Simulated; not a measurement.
**AlNi3 (Pm-3m): further runs on one cell**

Aim: for AlNi3 (Pm-3m) in the cell below, make these runs: field gradients and densities at the nuclei; the cell as listed in the source.

Program: an electronic-structure code. Level of theory: DFT PBE, scalar-relativistic, plane waves, PAW. These are calculated values, not measurements.

## (1) Starting point

Symmetry: Pm-3m, No. 221, cubic system. The conventional cell has a = 3.567 Å, b = 3.567 Å, c = 3.567 Å, α = 90.00°, β = 90.00°, γ = 90.00°. Al (site symmetry m-3m) has 12 Ni at 2.52 Å as nearest neighbours. Ni (site symmetry 4/mmm) is surrounded by 4 Al at 2.52 Å and 8 Ni at 2.52 Å.

Structure file:

```cif
data_structure
_symmetry_space_group_name_H-M 'Pm-3m'
_symmetry_Int_Tables_number 221
_cell_length_a 3.5666
_cell_length_b 3.5666
_cell_length_c 3.5666
_cell_angle_alpha 90.000
_cell_angle_beta 90.000
_cell_angle_gamma 90.000
_cell_volume 45.37
loop_
_atom_site_label
_atom_site_type_symbol
_atom_site_symmetry_multiplicity
_atom_site_Wyckoff_symbol
_atom_site_fract_x
_atom_site_fract_y
_atom_site_fract_z
_atom_site_occupancy
Al1 Al 1 a 0.00000 0.00000 0.00000 1
Ni1 Ni 3 c 0.00000 0.50000 0.50000 1
```

An earlier run at PBE left this cell at 11.342 Å³/atom and 0.00 GPa (12×12×12 mesh).

## (2) Field gradients and densities at the nuclei

input.yaml

```yaml
crystal:
  lattice:
    - [3.5665891577, 0.0, 0.0]
    - [0.0, 3.5665891577, 0.0]
    - [0.0, 0.0, 3.5665891577]
  atoms:
    - { symbol: Al, position: [0.0, 0.0, 0.0] }
    - { symbol: Ni, position: [0.0, 0.5, 0.5], spin: 0.31 }
    - { symbol: Ni, position: [0.5, 0.0, 0.5], spin: 0.31 }
    - { symbol: Ni, position: [0.5, 0.5, 0.0], spin: 0.31 }
basis:
  ecutwfc: 420
  ecutrho_ratio: 4
kpoints:
  mp_grid: { grid: [12, 12, 12] }
hamiltonian:
  xc: pbe
scf:
  occupations: { method: gaussian, width: 0.05 }
  lower_state_search: "off"
output:
  forces: true
  stress: true
  eigenvalues: true
  populations: true
  efg:
    contact_densities: true
    quadrupole_moments_barn: { Al: 0.1466, Ni: 0.162 }
magnetization:
  spin_polarized: true
checkpoint:
  read: start.run
  write: ck
  compress: false
  write_wavefunctions: false
  write_every: 100000
```

The run starts from a saved state of the same cell, the folder start.run.

The run is started by

```console
$ dft run input.yaml --threads 2 --pin off --max-ram 5120MiB --backend cpu --events-out ev --progress --plain --runs-dir out
```

Output:

```text
Warning: RAYON_NUM_THREADS=2 ignored (pool sized by the plan → 2); use --threads N
Engine: dft, x86_64-unknown-linux-gnu
Pseudopotentials: kind: paw
Pseudopotential: Al, paw, valence charge 3, recommended cutoff 420 eV (normal), Al.paw
Pseudopotential: Ni, paw, valence charge 18, recommended cutoff 420 eV (normal), Ni.paw
Functional definition: PBE
  parameter kappa = 0.804
  parameter beta = 0.06672455060314922
  exchange = pbe_x(kappa = kappa, mu = beta*pi^2/3)
  correlation = pbe_c(beta = beta)
Crystal: 4 atoms, lattice volume = 45.369 Å³
Basis set: ecut = 420 eV, 895 PW (Γ), exchange–correlation on 48×48×48 points (8 copies of the dense FFT grid, shifted against one another)
Bands: 35, of which v1, the nominal top of the filled ones, is band 29 counted from 1 (28 counted from 0)
Symmetry: 48 space group operations
Space group: Pm-3m (ITA 221), of the structure as read, at distance tolerance 3.6e-5 Å
Magnetic group: BNS 221.92 (UNI 1594), of the structure as read, at distance tolerance 3.6e-5 Å
k-points: 84 of 1728
Non-local potential: Al, projectors of the file, l = 0: 2, l = 1: 2, l = 2: 1
Non-local potential: Ni, projectors of the file, l = 0: 3, l = 1: 2, l = 2: 3, l = 3: 1
PAW form: soft (Blöchl's): semilocal exchange-correlation on the pseudo side does not see the compensation charge
PAW one-centre angular grid: Al, 110 points (default); XC on 64 Gauss nodes
PAW one-centre angular grid: Ni, 590 points (default); XC on 64 Gauss nodes
Initial density: read from a saved state, or passed on in memory by an earlier SCF of this step, an earlier step, the calling program or the single point that the run made first
Stability of the state it starts from, as read at its close in the collinear treatment: not read negative (Ritz values of 1 − χ₀K, real part plus size of imaginary part, from 0.65 to 0.90, by its mixing steps under the symmetry group of the SCF that read it); its run was given moments
Starting moments: Σ|m| = 0.93 μB on 3 of 4 sites; this step starts from the density that it was given
Initial wavefunctions: pseudopotential atomic-orbital guess
Functional: x = pbe(κ = 0.804, μ = 0.2195149727645171), c = pbe(β = 0.06672455060314922)
iter 1 solved again at ethr=2.14e-8 eV; its pass at ethr=3.10e-3 eV (dr2=1.22e-5 eV) is discarded
SCF iter   1: F=—  HF=-18058.393868 eV  |F-HF|=—  |Δ(HF+E_count)|=         —  Δρ=2.31e-7 (↑8.28e-8 ↓2.31e-7)  dr2=2.15e-11  dr2_m=4.85e-12  M=0.754 μB ∫|m|=0.957 μB  β_m=0.30  ethr=2.14e-8  ⟨swp⟩=3.2  Hψ=37813  notcnv=0
eigensolver tolerance schedule: the retry pair's looser diagonalisation over-reported the residual by 569536.76 of it (diagonalisation noise at an unbounded share of the residual, at the tolerance the schedule requests for it); recorded, not acted on — ethr = c·dr2/N_el stays at c = 1.0e-1
preconditioner: auto → Kerker (q_TF=auto, 2.834 Å⁻¹)  [metal: Δε(μ)=0.005 eV  Ē_g=7.360 eV  σ=0.050 eV  W_gap=0.05  n_scr=18 (ndim 8)  ℏωp=31.7 eV  f_vac=0.000  D(μ)=2.98/eV (n_scr^D=26)]
spin=Collinear: Kerker preconditioning applied to the charge; magnetization (m = ρ↑ − ρ↓) channel mixes plain (no charge-response kernel on spin).
SCF iter   2: F=-18058.393868 eV  HF=-18058.393868 eV  |F-HF|=4.00e-11  |Δ(HF+E_count)|=   7.76e-9  Δρ=2.57e-7 (↑2.57e-7 ↓1.41e-7)  dr2=3.48e-11  dr2_m=1.67e-12  M=0.754 μB ∫|m|=0.957 μB  ethr=1.00e-12  ⟨swp⟩=6.1  Hψ=20778  notcnv=0
SCF 1 converged in 2 iterations: F = -18058.393868 eV  dr2 = 3.48e-11
SCF converged after 2 iterations
Magnetization: 0.7538 μB (28.8769 up, 28.1231 down)
Absolute magnetization: 0.9579 μB (∫|ρ↑−ρ↓|, with the PAW one-centre terms)
Spin contamination: 0.0100 ħ² per cell (⟨S²⟩ above its minimum at these occupations)
Per-site moments (μB) at R_I (Å): [(-0.017887787500656616, 1.040308243885386), (0.2810011300715538, 1.040308243885386), (0.2810011300715534, 1.040308243885386), (0.2810011300715536, 1.040308243885386)]
Free energy (F): -18058.393868 eV
Harris-Foulkes:  -18058.393868 eV  (|F-HF|=4.00e-11)
Internal energy: -18058.390139 eV  (E = F + TS)
E sigma→0 (E₀):  -18058.392004 eV
Entropy (-TS):   -0.003729 eV (-0.932 meV/atom)
Fermi energy:    15.750489 eV
--- Per-component energies (eV) ---
  E_band       = -938.441403
  E_kinetic    = 876.192404
  E_local      = -12034.172767  (includes V_loc(G=0)·N_el)
  E_nonlocal   = 1917.813528
  E_hartree    = 5123.152230
  E_xc         = -296.315943
  E_vxc        = -359.891082  (∫ρ·V_xc dr)
  E_paw        = -5359.269091  (= ΣΔE_a)
  E_vpaw       = -1584.690196  (= ΣTr[D̂ρ^β])
  E_aug_tail   = 0.001409  (compensation charges beyond the density's cutoff)
  E_ewald      = -8285.791908
  E_smearing   = -0.003729  (= −TS)
  E_closure    = -0.000000  (closes the sum)
  Σ components = -18058.393868   (vs F -18058.393868, Δ=0.00e0)
--- Forces (eV/Å), atoms counted from 1 ---
  atom   1  Al     0.00000000    -0.00000000     0.00000000
  atom   2  Ni     0.00000000    -0.00000000     0.00000000
  atom   3  Ni    -0.00000000    -0.00000000     0.00000000
  atom   4  Ni    -0.00000000    -0.00000000     0.00000000
  max |Σ_I F_I| component: 3.17e-29 eV/Å
--- Stress (GPa, compression-positive) ---
       -0.002126       0.000000       0.000000
        0.000000      -0.002126       0.000000
        0.000000       0.000000      -0.002126
  P = ⅓ Tr σ = -0.0021 GPa (-0.021 kbar)
--- PAW observables at the nuclei: V_zz in 10²¹ V/m², potentials from the cell's mean, atoms counted from 1 ---
  atom   1  Al V_zz =    +0.000000   η = 0.0000   by run symmetry: forbidden   C_q = +0.0000 MHz
            electrostatic potential = -1237.275074 V   contact ρ = 10084.551057 e/Å³   contact ρ_s (e/Å³): all electrons -0.019915, valence -0.017173
  atom   2  Ni V_zz =    -1.958599   η = 0.0000   by run symmetry: allowed   C_q = -7.6721 MHz
            electrostatic potential = -3574.424899 V   contact ρ = 130406.357938 e/Å³   contact ρ_s (e/Å³): all electrons -0.659331, valence +0.164250
  atom   3  Ni V_zz =    -1.958599   η = 0.0000   by run symmetry: allowed   C_q = -7.6721 MHz
            electrostatic potential = -3574.424899 V   contact ρ = 130406.357938 e/Å³   contact ρ_s (e/Å³): all electrons -0.659331, valence +0.164250
  atom   4  Ni V_zz =    -1.958599   η = 0.0000   by run symmetry: allowed   C_q = -7.6721 MHz
            electrostatic potential = -3574.424899 V   contact ρ = 130406.357938 e/Å³   contact ρ_s (e/Å³): all electrons -0.659331, valence +0.164250
--- Band table (eV; the first three rows and the last of 168) ---
  k-point 0 ↑: bands = ["-87.3997", "-87.3716", "-87.3716", "-47.8443", "-47.8443", "-47.8443", "-47.7693", "-47.7693", "-47.7693", "-47.7151", "-47.7151", "-47.7151", "5.7648", "11.4243", "12.0938", "12.0938", "12.4364", "12.4364", "12.4364", "14.3575", "14.3575", "14.3575", "15.1725", "15.1725", "15.4686", "15.6349", "15.6349", "15.6349", "16.5597", "16.5597", "16.5597", "22.2131", "22.2131", "22.9309", "27.8614"]
  k-point 1 ↑: bands = ["-87.3992", "-87.3720", "-87.3716", "-47.8430", "-47.8430", "-47.8422", "-47.7697", "-47.7697", "-47.7694", "-47.7173", "-47.7160", "-47.7160", "5.8494", "11.4502", "12.0426", "12.1471", "12.4504", "12.4504", "12.4559", "14.3093", "14.3093", "14.3362", "15.1236", "15.1736", "15.4311", "15.4311", "15.4379", "15.6350", "16.2063", "16.8734", "16.8734", "22.2086", "22.4782", "23.2374", "27.4563"]
  k-point 2 ↑: bands = ["-87.3980", "-87.3732", "-87.3716", "-47.8394", "-47.8394", "-47.8361", "-47.7707", "-47.7707", "-47.7697", "-47.7239", "-47.7186", "-47.7186", "6.1013", "11.4696", "11.9061", "12.3011", "12.4909", "12.4909", "12.5118", "14.1769", "14.1769", "14.2755", "14.9482", "15.1190", "15.1190", "15.1731", "15.3498", "15.5211", "15.6352", "17.5096", "17.5096", "22.1956", "22.6898", "24.4025", "26.2683"]
  k-point 83 ↓: bands = ["-87.0253", "-87.0253", "-87.0253", "-47.5171", "-47.5171", "-47.5171", "-47.4807", "-47.4058", "-47.4058", "-47.4058", "-47.3156", "-47.3156", "10.1506", "11.9856", "11.9856", "11.9856", "13.6399", "13.6399", "13.6399", "13.9745", "13.9745", "13.9745", "14.5990", "14.5990", "14.5990", "14.8718", "14.8718", "15.4764", "15.8708", "15.8708", "15.8708", "19.1785", "19.8969", "19.8969", "19.8969"]
--- Löwdin populations: 4 sites ---
  site symbol       q [e]    m [muB]
     0     Al      3.5594    -0.0479
     1     Ni     17.6227     0.2776
     2     Ni     17.6227     0.2776
     3     Ni     17.6227     0.2776
  spilling = 0.010046 (of n_electrons = 57.000000)
```

It took 14 s on 2 threads of Intel Xeon at 2.50GHz (Skylake/Cascade Lake), shared host; peak memory 0.52 GiB.

Result: volume 11.342 Å³/atom, pressure 0.00 GPa, metallic, moments in the atoms' spheres Ni 0.28 μB.

```csv
site,Vzz (10²¹ V/m²),η,isotope,CQ (MHz)
Al1,0.000,0.00,27Al,0.00
Ni2,-1.959,0.00,61Ni,-7.67
Ni3,-1.959,0.00,61Ni,-7.67
Ni4,-1.959,0.00,61Ni,-7.67
```

## (3) The cell as listed in the source

input.yaml: that of step 2 with these lines changed.

```diff
@@ -2,5 +2,5 @@
   lattice:
-    - [3.5665891577, 0.0, 0.0]
-    - [0.0, 3.5665891577, 0.0]
-    - [0.0, 0.0, 3.5665891577]
+    - [3.5230547267, 0.0, 0.0]
+    - [0.0, 3.5230547267, 0.0]
+    - [0.0, 0.0, 3.5230547267]
   atoms:
@@ -19,3 +19,2 @@
   occupations: { method: gaussian, width: 0.05 }
-  lower_state_search: "off"
 output:
@@ -30,7 +29 @@
   spin_polarized: true
-checkpoint:
-  read: start.run
-  write: ck
-  compress: false
-  write_wavefunctions: false
-  write_every: 100000
```

The run is started by

```console
$ dft run input.yaml --threads 2 --pin off --max-ram 5120MiB --backend cpu --events-out ev --progress --plain --runs-dir out
```

Output:

```text
Warning: RAYON_NUM_THREADS=2 ignored (pool sized by the plan → 2); use --threads N
[... 9 set-up lines as earlier in the session ...]
Crystal: 4 atoms, lattice volume = 43.728 Å³
Basis set: ecut = 420 eV, 847 PW (Γ), exchange–correlation on 48×48×48 points (8 copies of the dense FFT grid, shifted against one another)
Bands: 35, of which v1, the nominal top of the filled ones, is band 29 counted from 1 (28 counted from 0)
[... 1 set-up line as earlier in the session ...]
Space group: Pm-3m (ITA 221), of the structure as read, at distance tolerance 3.5e-5 Å
Magnetic group: BNS 221.92 (UNI 1594), of the structure as read, at distance tolerance 3.5e-5 Å
k-points: 84 of 1728
[... 5 set-up lines as earlier in the session ...]
Initial density: superposition of atomic densities (chi_scale 0.1, normalization cell)
Starting moments: Σ|m| = 0.93 μB on 3 of 4 sites
[... 2 set-up lines as earlier in the session ...]
SCF iter   1: F=—  HF=-18055.416605 eV  |F-HF|=—  |Δ(HF+E_count)|=         —  Δρ=4.87e-2 (↑4.87e-2 ↓4.54e-2)  dr2=2.04e0  dr2_m=2.27e-2  M=0.631 μB ∫|m|=0.760 μB  β_m=0.30  ethr=3.10e-3  ⟨swp⟩=5.6  Hψ=19881  notcnv=0  defer=4
Mixer restart at iter 1: flushing history
preconditioner: auto → Kerker (q_TF=auto, 2.852 Å⁻¹)  [metal: Δε(μ)=0.011 eV  Ē_g=7.157 eV  σ=0.050 eV  W_gap=0.13  n_scr=18 (ndim 8)  ℏωp=32.3 eV  f_vac=0.000  D(μ)=3.67/eV (n_scr^D=32)]
spin=Collinear: Kerker preconditioning applied to the charge; magnetization (m = ρ↑ − ρ↓) channel mixes plain (no charge-response kernel on spin).
SCF iter   2: F=—  HF=-18054.992780 eV  |F-HF|=—  |Δ(HF+E_count)|=   4.24e-1  Δρ=2.66e-2 (↑2.66e-2 ↓1.95e-2)  dr2=3.78e-1  dr2_m=6.48e-2  M=0.929 μB ∫|m|=1.069 μB  β_m=0.28  ethr=3.10e-3  ⟨swp⟩=2.1  Hψ=9907  notcnv=0  defer=246
SCF iter   3: F=—  HF=-18056.009860 eV  |F-HF|=—  |Δ(HF+E_count)|=    1.02e0  Δρ=2.24e-2 (↑2.24e-2 ↓1.55e-2)  dr2=3.61e-1  dr2_m=3.77e-2  M=0.915 μB ∫|m|=1.067 μB  β_m=0.39  ethr=6.63e-4  ⟨swp⟩=2.7  Hψ=8595  notcnv=0  defer=246
SCF iter   4: F=—  HF=-18057.451096 eV  |F-HF|=—  |Δ(HF+E_count)|=    1.44e0  Δρ=1.89e-2 (↑1.89e-2 ↓1.43e-2)  dr2=4.24e-1  dr2_m=6.75e-3  M=0.866 μB ∫|m|=1.020 μB  β_m=0.68  ethr=6.34e-4  ⟨swp⟩=2.8  Hψ=9325  notcnv=0  defer=253
SCF iter   5: F=—  HF=-18058.289547 eV  |F-HF|=—  |Δ(HF+E_count)|=   8.38e-1  Δρ=6.46e-3 (↑6.46e-3 ↓4.71e-3)  dr2=5.77e-2  dr2_m=6.37e-3  M=0.776 μB ∫|m|=0.937 μB  β_m=0.73  ethr=6.34e-4  ⟨swp⟩=3.0  Hψ=10627  notcnv=0  defer=245
SCF iter   6: F=—  HF=-18058.350754 eV  |F-HF|=—  |Δ(HF+E_count)|=   6.12e-2  Δρ=5.42e-3 (↑2.91e-3 ↓5.42e-3)  dr2=1.49e-2  dr2_m=8.68e-4  M=0.719 μB ∫|m|=0.897 μB  β_m=0.87  ethr=1.01e-4  ⟨swp⟩=3.0  Hψ=10385  notcnv=0  defer=254
SCF iter   7: F=—  HF=-18058.357307 eV  |F-HF|=—  |Δ(HF+E_count)|=   6.55e-3  Δρ=2.52e-3 (↑2.52e-3 ↓2.38e-3)  dr2=6.01e-3  dr2_m=8.04e-6  M=0.739 μB ∫|m|=0.932 μB  β_m=0.93  ethr=2.61e-5  ⟨swp⟩=2.3  Hψ=8705  notcnv=0  defer=252
SCF iter   8: F=—  HF=-18058.357671 eV  |F-HF|=—  |Δ(HF+E_count)|=   3.64e-4  Δρ=1.35e-3 (↑1.35e-3 ↓3.08e-4)  dr2=7.74e-4  dr2_m=1.25e-4  M=0.741 μB ∫|m|=0.936 μB  β_m=0.96  ethr=1.05e-5  ⟨swp⟩=2.0  Hψ=8208  notcnv=0  defer=252
SCF iter   9: F=—  HF=-18058.357746 eV  |F-HF|=—  |Δ(HF+E_count)|=   7.54e-5  Δρ=5.48e-4 (↑5.48e-4 ↓1.59e-4)  dr2=5.37e-5  dr2_m=4.81e-5  M=0.740 μB ∫|m|=0.934 μB  β_m=0.98  ethr=1.36e-6  ⟨swp⟩=2.1  Hψ=7690  notcnv=0  defer=252
SCF iter  10: F=—  HF=-18058.357763 eV  |F-HF|=—  |Δ(HF+E_count)|=   1.67e-5  Δρ=1.57e-4 (↑1.03e-4 ↓1.57e-4)  dr2=2.03e-5  dr2_m=3.11e-7  M=0.739 μB ∫|m|=0.932 μB  β_m=0.99  ethr=9.42e-8  ⟨swp⟩=2.0  Hψ=8669  notcnv=0  defer=252
SCF iter  11: F=—  HF=-18058.357763 eV  |F-HF|=—  |Δ(HF+E_count)|=   2.89e-8  Δρ=2.09e-5 (↑2.09e-5 ↓8.30e-6)  dr2=2.11e-7  dr2_m=2.97e-8  M=0.739 μB ∫|m|=0.932 μB  β_m=1.00  ethr=3.56e-8  ⟨swp⟩=2.0  Hψ=7884  notcnv=0  defer=252
SCF iter  12: F=—  HF=-18058.357763 eV  |F-HF|=—  |Δ(HF+E_count)|=   6.13e-9  Δρ=2.12e-6 (↑7.69e-7 ↓2.12e-6)  dr2=2.25e-9  dr2_m=3.65e-10  M=0.739 μB ∫|m|=0.932 μB  β_m=1.00  ethr=3.71e-10  ⟨swp⟩=2.0  Hψ=9212  notcnv=0  defer=252
SCF iter  13: F=-18058.357763 eV  HF=-18058.357763 eV  |F-HF|=3.57e-10  |Δ(HF+E_count)|=  2.04e-10  Δρ=9.78e-7 (↑2.78e-7 ↓9.78e-7)  dr2=5.02e-10  dr2_m=5.27e-11  M=0.739 μB ∫|m|=0.932 μB  ethr=3.94e-12  ⟨swp⟩=6.4  Hψ=20314  notcnv=0
SCF 1 converged in 13 iterations: F = -18058.357763 eV  dr2 = 5.02e-10
SCF converged after 13 iterations
Magnetization: 0.7389 μB (28.8695 up, 28.1305 down)
Absolute magnetization: 0.9324 μB (∫|ρ↑−ρ↓|, with the PAW one-centre terms)
Spin contamination: 0.0090 ħ² per cell (⟨S²⟩ above its minimum at these occupations)
Per-site moments (μB) at R_I (Å): [(-0.01702851975749772, 1.0276100536931165), (0.2746458932107197, 1.0276100536931165), (0.2746458932107192, 1.0276100536931165), (0.2746458932107196, 1.0276100536931165)]
Free energy (F): -18058.357763 eV
Harris-Foulkes:  -18058.357763 eV  (|F-HF|=3.57e-10)
Internal energy: -18058.354129 eV  (E = F + TS)
E sigma→0 (E₀):  -18058.355946 eV
Entropy (-TS):   -0.003633 eV (-0.908 meV/atom)
Fermi energy:    16.487400 eV
--- Per-component energies (eV) ---
  E_band       = -901.183862
  E_kinetic    = 879.183569
  E_local      = -11867.626520  (includes V_loc(G=0)·N_el)
  E_nonlocal   = 1916.823230
  E_hartree    = 5057.516179
  E_xc         = -297.754993
  E_vxc        = -361.822131  (∫ρ·V_xc dr)
  E_paw        = -5358.317762  (= ΣΔE_a)
  E_vpaw       = -1582.772927  (= ΣTr[D̂ρ^β])
  E_aug_tail   = 0.001709  (compensation charges beyond the density's cutoff)
  E_ewald      = -8388.179542
  E_smearing   = -0.003633  (= −TS)
  E_closure    = 0.000000  (closes the sum)
  Σ components = -18058.357763   (vs F -18058.357763, Δ=0.00e0)
--- Forces (eV/Å), atoms counted from 1 ---
  atom   1  Al    -0.00000000    -0.00000000     0.00000000
  atom   2  Ni     0.00000000     0.00000000     0.00000000
  atom   3  Ni     0.00000000    -0.00000000     0.00000000
  atom   4  Ni     0.00000000    -0.00000000     0.00000000
  max |Σ_I F_I| component: 2.02e-28 eV/Å
--- Stress (GPa, compression-positive) ---
        7.302236       0.000000       0.000000
        0.000000       7.302236       0.000000
        0.000000       0.000000       7.302236
  P = ⅓ Tr σ = 7.3022 GPa (73.022 kbar)
--- PAW observables at the nuclei: V_zz in 10²¹ V/m², potentials from the cell's mean, atoms counted from 1 ---
  atom   1  Al V_zz =    +0.000000   η = 0.0000   by run symmetry: forbidden   C_q = +0.0000 MHz
            electrostatic potential = -1238.222594 V   contact ρ = 10084.592306 e/Å³   contact ρ_s (e/Å³): all electrons -0.021713, valence -0.019111
  atom   2  Ni V_zz =    -2.163478   η = 0.0000   by run symmetry: allowed   C_q = -8.4746 MHz
            electrostatic potential = -3575.167273 V   contact ρ = 130407.703927 e/Å³   contact ρ_s (e/Å³): all electrons -0.639858, valence +0.165451
  atom   3  Ni V_zz =    -2.163478   η = 0.0000   by run symmetry: allowed   C_q = -8.4746 MHz
            electrostatic potential = -3575.167273 V   contact ρ = 130407.703927 e/Å³   contact ρ_s (e/Å³): all electrons -0.639858, valence +0.165451
  atom   4  Ni V_zz =    -2.163478   η = 0.0000   by run symmetry: allowed   C_q = -8.4746 MHz
            electrostatic potential = -3575.167273 V   contact ρ = 130407.703927 e/Å³   contact ρ_s (e/Å³): all electrons -0.639858, valence +0.165451
--- Band table (eV; the first three rows and the last of 168) ---
  k-point 0 ↑: bands = ["-86.7211", "-86.6878", "-86.6878", "-47.1736", "-47.1736", "-47.1736", "-47.0897", "-47.0897", "-47.0897", "-47.0247", "-47.0247", "-47.0247", "6.2479", "11.9471", "12.6449", "12.6449", "13.0083", "13.0083", "13.0083", "15.0340", "15.0340", "15.0340", "15.8946", "15.8946", "16.2115", "16.3945", "16.3945", "16.3945", "17.3010", "17.3010", "17.3010", "23.1564", "23.1564", "24.0268", "28.9140"]
  k-point 1 ↑: bands = ["-86.7206", "-86.6883", "-86.6878", "-47.1722", "-47.1722", "-47.1713", "-47.0900", "-47.0900", "-47.0898", "-47.0273", "-47.0258", "-47.0258", "6.3348", "11.9754", "12.5940", "12.7006", "13.0234", "13.0234", "13.0290", "14.9839", "14.9839", "15.0112", "15.8429", "15.8958", "16.1737", "16.1737", "16.1789", "16.3946", "16.9472", "17.6339", "17.6339", "23.1479", "23.4394", "24.3147", "28.4956"]
  k-point 2 ↑: bands = ["-86.7192", "-86.6898", "-86.6878", "-47.1681", "-47.1681", "-47.1644", "-47.0912", "-47.0912", "-47.0900", "-47.0348", "-47.0287", "-47.0287", "6.5937", "12.0051", "12.4555", "12.8616", "13.0671", "13.0671", "13.0881", "14.8461", "14.8461", "14.9463", "15.6589", "15.8424", "15.8424", "15.8953", "16.0854", "16.2528", "16.3948", "18.2959", "18.2959", "23.1226", "23.7006", "25.4328", "27.2752"]
  k-point 83 ↓: bands = ["-86.3508", "-86.3508", "-86.3508", "-46.8545", "-46.8545", "-46.8545", "-46.8211", "-46.7266", "-46.7266", "-46.7266", "-46.6316", "-46.6316", "10.6991", "12.5460", "12.5460", "12.5460", "14.2914", "14.2914", "14.2914", "14.6082", "14.6082", "14.6082", "15.2726", "15.2726", "15.2726", "15.5604", "15.5604", "16.1517", "16.6106", "16.6106", "16.6106", "20.1578", "20.8150", "20.8150", "20.8150"]
--- Löwdin populations: 4 sites ---
  site symbol       q [e]    m [muB]
     0     Al      3.5495    -0.0458
     1     Ni     17.6263     0.2714
     2     Ni     17.6263     0.2714
     3     Ni     17.6263     0.2714
  spilling = 0.010027 (of n_electrons = 57.000000)
```

It took 28 s on 2 threads of Intel Xeon at 2.50GHz (Skylake/Cascade Lake), shared host; peak memory 0.57 GiB.

This gives: volume 10.932 Å³/atom, pressure 7.30 GPa, no gap, moments in the atoms' spheres Ni 0.27 μB.

```csv
site,Vzz (10²¹ V/m²),η,isotope,CQ (MHz)
Al1,0.000,0.00,27Al,0.00
Ni2,-2.163,0.00,61Ni,-8.47
Ni3,-2.163,0.00,61Ni,-8.47
Ni4,-2.163,0.00,61Ni,-8.47
```

## (4) Summary of results

| quantity | value |
| --- | --- |
| largest field gradient | -1.96 × 10²¹ V/m² at Ni2 |
| largest field gradient (listed cell) | -2.16 × 10²¹ V/m² at Ni2 |
| pressure at the listed cell | 7.3 GPa |

In words: At the listed cell this level shows 7.3 GPa: it wants a larger volume, 11.34 against 10.93 Å³/atom.
